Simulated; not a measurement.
# GaNi: one cell under several functionals, part 2 of 2

Aim: hold the geometry of GaNi and change the functional (LDA, PBEsol, r²SCAN), with LAPW and PAW, to see how pressure and electronic structure move. Some runs scale the volume too.

Several functionals; a database cell (COD). The steps go on from the part before.

## Step 8: r²SCAN, LAPW

Input file input.yaml:

```yaml
crystal:
  lattice:
    - [2.886, 0.0, 0.0]
    - [0.0, 2.886, 0.0]
    - [0.0, 0.0, 2.886]
  atoms:
    - { symbol: Ga, position: [0.0, 0.0, 0.0] }
    - { symbol: Ni, position: [0.5, 0.5, 0.5], spin: 1.5 }
magnetization:
  spin_polarized: true
kpoints:
  mp_grid: { grid: [14, 14, 14] }
  band_path:
    path:
      - [0.0, 0.0, 0.0]
      - [0.0, 0.5, 0.0]
      - [0.5, 0.5, 0.0]
      - [0.0, 0.0, 0.0]
      - [0.5, 0.5, 0.5]
      - [0.0, 0.5, 0.0]
      - [0.5, 0.5, 0.5]
      - [0.5, 0.5, 0.0]
    npoints: 5
scf:
  occupations: { method: fermi_dirac, width: 0.08 }
hamiltonian:
  xc: r2scan
  pseudopotentials: { kind: all_electron, lapw: { basis_error: 0.00025 } }
output:
  forces: true
  stress: true
  eigenvalues: true
```

Launch:

```console
dft run input.yaml --threads 1 --pin off --max-ram 3072MiB --backend cpu --events-out ev --progress --plain --runs-dir out
```

Standard output, shortened:

```text
LAPW: plane waves up to 9.656 Å⁻¹, error target 2.5e-4 eV per atom; small_component_spin mean_spin; Ni in spheres of 1.250 Å, 18 of its electrons in bands, Dirac shells []; Ga in spheres of 1.250 Å, 21 of its electrons in bands, Dirac shells []
[...]
Pseudopotentials: kind: all_electron
Pseudopotential: Ga, LAPW, valence charge 21, Koelling and Harmon's equation, gaussian nucleus
Pseudopotential: Ni, LAPW, valence charge 18, Koelling and Harmon's equation, gaussian nucleus
Functional definition: r2SCAN
[...]
Crystal: 2 atoms, lattice volume = 24.037 Å³
Basis set: ecut = 355.2292336105293 eV, 365 PW (Γ), exchange–correlation at level 3
Bands: 25, of which v1, the nominal top of the filled ones, is band 20 counted from 1 (19 counted from 0)
Symmetry: 48 space group operations
Space group: Pm-3m (ITA 221), of the structure as read, at distance tolerance 2.9e-5 Å
Magnetic group: BNS 221.92 (UNI 1594), of the structure as read, at distance tolerance 2.9e-5 Å
k-points: 120 of 2744
[...]
WARN: the starting moments were not kept: the SCF closed with an absolute magnetisation of 6.3e-7 μB, where they sum to 1.5 μB in size (1 site). That is at most 0.1 of that sum. Measured as dr2_m measures the in/out step, that magnetisation stands 7.1e-14 eV from none, at or under the [...]
NSCF: frozen V_eff on 36 k-points
this state was not tested for a lower state beside it, because the mixer in use, unlike msr1, does not test its closes by its own steps (another_mixer; see scf.mixing.algorithm and scf.lower_state_search)
SCF converged after 16 iterations
Magnetization: 0.0000 μB (19.5000 up, 19.5000 down)
Absolute magnetization: 0.0000 μB (∫|ρ↑−ρ↓|)
Spin contamination: 0.0000 ħ² per cell (⟨S²⟩ above its minimum at these occupations)
Per-site moments (μB) at R_I (Å): [(-1.9064763989717903e-8, 1.2496880922353666), (5.07900466573119e-7, 1.249661185843316)]
Free energy (F): -94299.277839 eV
[...]
E sigma→0 (E₀):  -94299.268937 eV
Entropy (-TS):   -0.017802 eV (-8.901 meV/atom)
Fermi energy:    18.238561 eV
[...]
--- Forces (eV/Å), atoms counted from 1 ---
  atom   1  Ga    -0.00000000     0.00000000    -0.00000000
  atom   2  Ni     0.00000000    -0.00000000    -0.00000000
[...]
--- Stress (GPa, compression-positive) ---
       -1.488894      -0.000000       0.000000
       -0.000000      -1.488894       0.000000
        0.000000       0.000000      -1.488894
  P = ⅓ Tr σ = -1.4889 GPa (-14.889 kbar)
--- Band table (eV; the first three rows and the last of 240) ---
[... band rows left out ...]
[...]
```

Wall time 2.4 min (1 thread of Arm Neoverse V1, shared host); peak memory 0.94 GiB.

Result: pressure -1.49 GPa; no gap; the start moments died away.

## Step 9: r²SCAN, PAW

Changes to input.yaml since step 8:

```diff
@@ -27,3 +27,3 @@
   xc: r2scan
-  pseudopotentials: { kind: all_electron, lapw: { basis_error: 0.00025 } }
+  pseudopotentials: { kind: paw }
 output:
@@ -32 +32,2 @@
   eigenvalues: true
+  efg: { contact_densities: true }
```

Launch:

```console
dft run input.yaml --threads 1 --pin off --max-ram 3072MiB --backend cpu --events-out ev --progress --plain --runs-dir out
```

Standard output, shortened:

```text
[...]
[... 1 set-up line as earlier in the session ...]
Pseudopotential: Ga, paw, valence charge 13, recommended cutoff 500 eV (meta_gga)
Pseudopotential: Ni, paw, valence charge 18, recommended cutoff 500 eV (meta_gga)
[... 1 set-up line as earlier in the session ...]
[...]
Crystal: 2 atoms, lattice volume = 24.037 Å³
Basis set: ecut = 500 eV, 619 PW (Γ), exchange–correlation on 96×96×96 points (64 copies of the dense FFT grid, shifted against one another)
Bands: 21, of which v1, the nominal top of the filled ones, is band 16 counted from 1 (15 counted from 0)
[... 2 set-up lines as earlier in the session ...]
Magnetic group: BNS 221.92 (UNI 1594), of the structure as read, at distance tolerance 2.9e-5 Å
k-points: 120 of 2744
[...]
Starting moments: Σ|m| = 1.5 μB on 1 of 2 sites
[...]
WARN: the starting moments were not kept: the SCF closed with an absolute magnetisation of 1.2e-5 μB, where they sum to 1.5 μB in size (1 site). That is at most 0.1 of that sum. Measured as dr2_m measures the in/out step, that magnetisation stands 3.6e-10 eV from none, at or under the [...]
Free energy (F): -9636.287829 eV
[...]
E sigma→0 (E₀):  -9636.278939 eV
Entropy (-TS):   -0.017781 eV (-8.890 meV/atom)
Fermi energy:    16.557588 eV
[...]
--- Forces (eV/Å), atoms counted from 1 ---
  atom   1  Ga    -0.00000000     0.00000000     0.00000000
  atom   2  Ni     0.00000000    -0.00000000     0.00000000
[...]
--- Stress (GPa, compression-positive) ---
       -1.407312      -0.000000       0.000000
        0.000000      -1.407312      -0.000000
        0.000000      -0.000000      -1.407312
  P = ⅓ Tr σ = -1.4073 GPa (-14.073 kbar)
--- PAW observables at the nuclei: V_zz in 10²¹ V/m², potentials from the cell's mean, atoms counted from 1 ---
  atom   1  Ga V_zz =    +0.000000   η = 0.0000   by run symmetry: forbidden
            electrostatic potential = -4139.988329 V   contact ρ = 187239.702880 e/Å³   contact ρ_s (e/Å³): all electrons -0.000003, valence -0.000004
  atom   2  Ni V_zz =    +0.000000   η = 0.0000   by run symmetry: forbidden
            electrostatic potential = -3576.181993 V   contact ρ = 130273.161896 e/Å³   contact ρ_s (e/Å³): all electrons +0.000214, valence +0.000179
--- Band table (eV; the first three rows and the last of 240) ---
[... band rows left out ...]
[...]
```

Run time: 50 s. Hardware: 1 thread of Arm Neoverse V1, shared host; peak memory 0.54 GiB.

Result: pressure -1.41 GPa; no gap; the start moments died away.

## Step 10: r²SCAN, LAPW, volume × 1.04

Input file input.yaml:

```yaml
crystal:
  lattice:
    - [2.9239780394, 0.0, 0.0]
    - [0.0, 2.9239780394, 0.0]
    - [0.0, 0.0, 2.9239780394]
  atoms:
    - { symbol: Ga, position: [0.0, 0.0, 0.0] }
    - { symbol: Ni, position: [0.5, 0.5, 0.5], spin: 1.5 }
magnetization:
  spin_polarized: true
kpoints:
  mp_grid: { grid: [14, 14, 14] }
scf:
  occupations: { method: fermi_dirac, width: 0.08 }
hamiltonian:
  xc: r2scan
  pseudopotentials: { kind: all_electron, lapw: { basis_error: 0.00025 } }
output:
  forces: true
  stress: true
  eigenvalues: true
```

Launch:

```console
dft run input.yaml --threads 1 --pin off --max-ram 3072MiB --backend cpu --events-out ev --progress --plain --runs-dir out
```

Standard output, shortened:

```text
LAPW: plane waves up to 9.508 Å⁻¹, error target 2.5e-4 eV per atom; small_component_spin mean_spin; Ni in spheres of 1.266 Å, 18 of its electrons in bands, Dirac shells []; Ga in spheres of 1.266 Å, 21 of its electrons in bands, Dirac shells []
[...]
[... 4 set-up lines as earlier in the session ...]
[...]
Crystal: 2 atoms, lattice volume = 24.999 Å³
Basis set: ecut = 344.45031915594103 eV, 365 PW (Γ), exchange–correlation at level 3
Bands: 25, of which v1, the nominal top of the filled ones, is band 20 counted from 1 (19 counted from 0)
[... 2 set-up lines as earlier in the session ...]
Magnetic group: BNS 221.92 (UNI 1594), of the structure as read, at distance tolerance 2.9e-5 Å
k-points: 120 of 2744
[...]
WARN: the starting moments were not kept: the SCF closed with an absolute magnetisation of 1.3e-6 μB, where they sum to 1.5 μB in size (1 site). That is at most 0.1 of that sum. Measured as dr2_m measures the in/out step, that magnetisation stands 3.1e-13 eV from none, at or under the [...]
this state was not tested for a lower state beside it, because the mixer in use, unlike msr1, does not test its closes by its own steps (another_mixer; see scf.mixing.algorithm and scf.lower_state_search)
SCF converged after 16 iterations
Magnetization: 0.0000 μB (19.5000 up, 19.5000 down)
Absolute magnetization: 0.0000 μB (∫|ρ↑−ρ↓|)
Spin contamination: 0.0000 ħ² per cell (⟨S²⟩ above its minimum at these occupations)
Per-site moments (μB) at R_I (Å): [(-1.102639224370705e-7, 1.2658485677372808), (1.0908726810754388e-6, 1.26639065675763)]
Free energy (F): -94299.250125 eV
[...]
E sigma→0 (E₀):  -94299.240805 eV
Entropy (-TS):   -0.018639 eV (-9.319 meV/atom)
Fermi energy:    17.380099 eV
[...]
--- Forces (eV/Å), atoms counted from 1 ---
  atom   1  Ga     0.00000000     0.00000000    -0.00000000
  atom   2  Ni     0.00000000    -0.00000000     0.00000000
[...]
--- Stress (GPa, compression-positive) ---
       -7.511595       0.000000       0.000000
        0.000000      -7.511595       0.000000
        0.000000       0.000000      -7.511595
  P = ⅓ Tr σ = -7.5116 GPa (-75.116 kbar)
--- Band table (eV; the first three rows and the last of 240) ---
[... band rows left out ...]
[...]
```

It took 2.3 min on 1 thread of Arm Neoverse V1, shared host; peak memory 0.94 GiB.

This run gives: pressure -7.51 GPa; no gap; the start moments died away.

## Step 11: r²SCAN, PAW, volume × 1.04

Changes to input.yaml since step 10:

```diff
@@ -16,3 +16,3 @@
   xc: r2scan
-  pseudopotentials: { kind: all_electron, lapw: { basis_error: 0.00025 } }
+  pseudopotentials: { kind: paw }
 output:
@@ -21 +21,2 @@
   eigenvalues: true
+  efg: { contact_densities: true }
```

Launch:

```console
dft run input.yaml --threads 1 --pin off --max-ram 3072MiB --backend cpu --events-out ev --progress --plain --runs-dir out
```

Standard output, shortened:

```text
[...]
[... 4 set-up lines as earlier in the session ...]
[...]
Crystal: 2 atoms, lattice volume = 24.999 Å³
Basis set: ecut = 500 eV, 619 PW (Γ), exchange–correlation on 96×96×96 points (64 copies of the dense FFT grid, shifted against one another)
Bands: 21, of which v1, the nominal top of the filled ones, is band 16 counted from 1 (15 counted from 0)
[... 2 set-up lines as earlier in the session ...]
Magnetic group: BNS 221.92 (UNI 1594), of the structure as read, at distance tolerance 2.9e-5 Å
k-points: 120 of 2744
[...]
Starting moments: Σ|m| = 1.5 μB on 1 of 2 sites
[...]
WARN: the starting moments were not kept: the SCF closed with an absolute magnetisation of 4.4e-6 μB, where they sum to 1.5 μB in size (1 site). That is at most 0.1 of that sum. Measured as dr2_m measures the in/out step, that magnetisation stands 3.5e-11 eV from none, at or under the [...]
Free energy (F): -9636.260569 eV
[...]
E sigma→0 (E₀):  -9636.251260 eV
Entropy (-TS):   -0.018618 eV (-9.309 meV/atom)
Fermi energy:    15.762648 eV
[...]
--- Forces (eV/Å), atoms counted from 1 ---
  atom   1  Ga    -0.00000000     0.00000000    -0.00000000
  atom   2  Ni     0.00000000    -0.00000000     0.00000000
[...]
--- Stress (GPa, compression-positive) ---
       -7.441336      -0.000000       0.000000
        0.000000      -7.441336       0.000000
        0.000000       0.000000      -7.441336
  P = ⅓ Tr σ = -7.4413 GPa (-74.413 kbar)
--- PAW observables at the nuclei: V_zz in 10²¹ V/m², potentials from the cell's mean, atoms counted from 1 ---
  atom   1  Ga V_zz =    -0.000000   η = 0.0000   by run symmetry: forbidden
            electrostatic potential = -4139.139211 V   contact ρ = 187239.984322 e/Å³   contact ρ_s (e/Å³): all electrons +0.000015, valence +0.000015
  atom   2  Ni V_zz =    -0.000000   η = 0.0000   by run symmetry: forbidden
            electrostatic potential = -3575.376808 V   contact ρ = 130272.063232 e/Å³   contact ρ_s (e/Å³): all electrons -0.000040, valence -0.000030
--- Band table (eV; the first three rows and the last of 240) ---
[... band rows left out ...]
[...]
```

Run time: 46 s. Hardware: 1 thread of Arm Neoverse V1, shared host; peak memory 0.54 GiB.

This run gives: pressure -7.44 GPa; no gap; the start moments died away.

## Step 12: Comparison

| run | pressure (GPa) | SCF cycles, by the record's count |
| --- | --- | --- |
| LDA, LAPW | -8.02 | 11 |
| LDA, PAW | -8.04 | 11 |
| PBEsol, LAPW | -2.17 | 11 |
| PBEsol, PAW | -2.25 | 11 |
| PBEsol, LAPW, volume × 1.04 | -8.05 | 11 |
| PBEsol, PAW, volume × 1.04 | -8.12 | 11 |
| r²SCAN, LAPW | -1.49 | 16 |
| r²SCAN, PAW | -1.41 | 18 |
| r²SCAN, LAPW, volume × 1.04 | -7.51 | 16 |
| r²SCAN, PAW, volume × 1.04 | -7.44 | 18 |

## Step 13: Summary of results

The summary covers parts 1 to 2.

| quantity | value |
| --- | --- |
| pressure, LDA (LAPW) | -8.02 GPa |
| pressure, PBEsol (LAPW) | -2.17 GPa |
| pressure, r²SCAN (LAPW) | -1.49 GPa |
| pressure, PBEsol, LAPW, volume × 1.04 | -8.05 GPa |
| pressure, r²SCAN, LAPW, volume × 1.04 | -7.51 GPa |

What this shows: LAPW pressures run LDA (-8.0 GPa) < PBEsol (-2.2 GPa) < r²SCAN (-1.5 GPa); a lower pressure means a smaller equilibrium volume. A straight line through the two PBEsol volumes puts zero pressure near 11.84 Å³/atom. A straight line through the two r²SCAN volumes puts zero pressure near 11.90 Å³/atom. Over the pairs set side by side here (LDA, PBEsol, PBEsol, r²SCAN, r²SCAN), PAW stays within 0.09 GPa of LAPW.
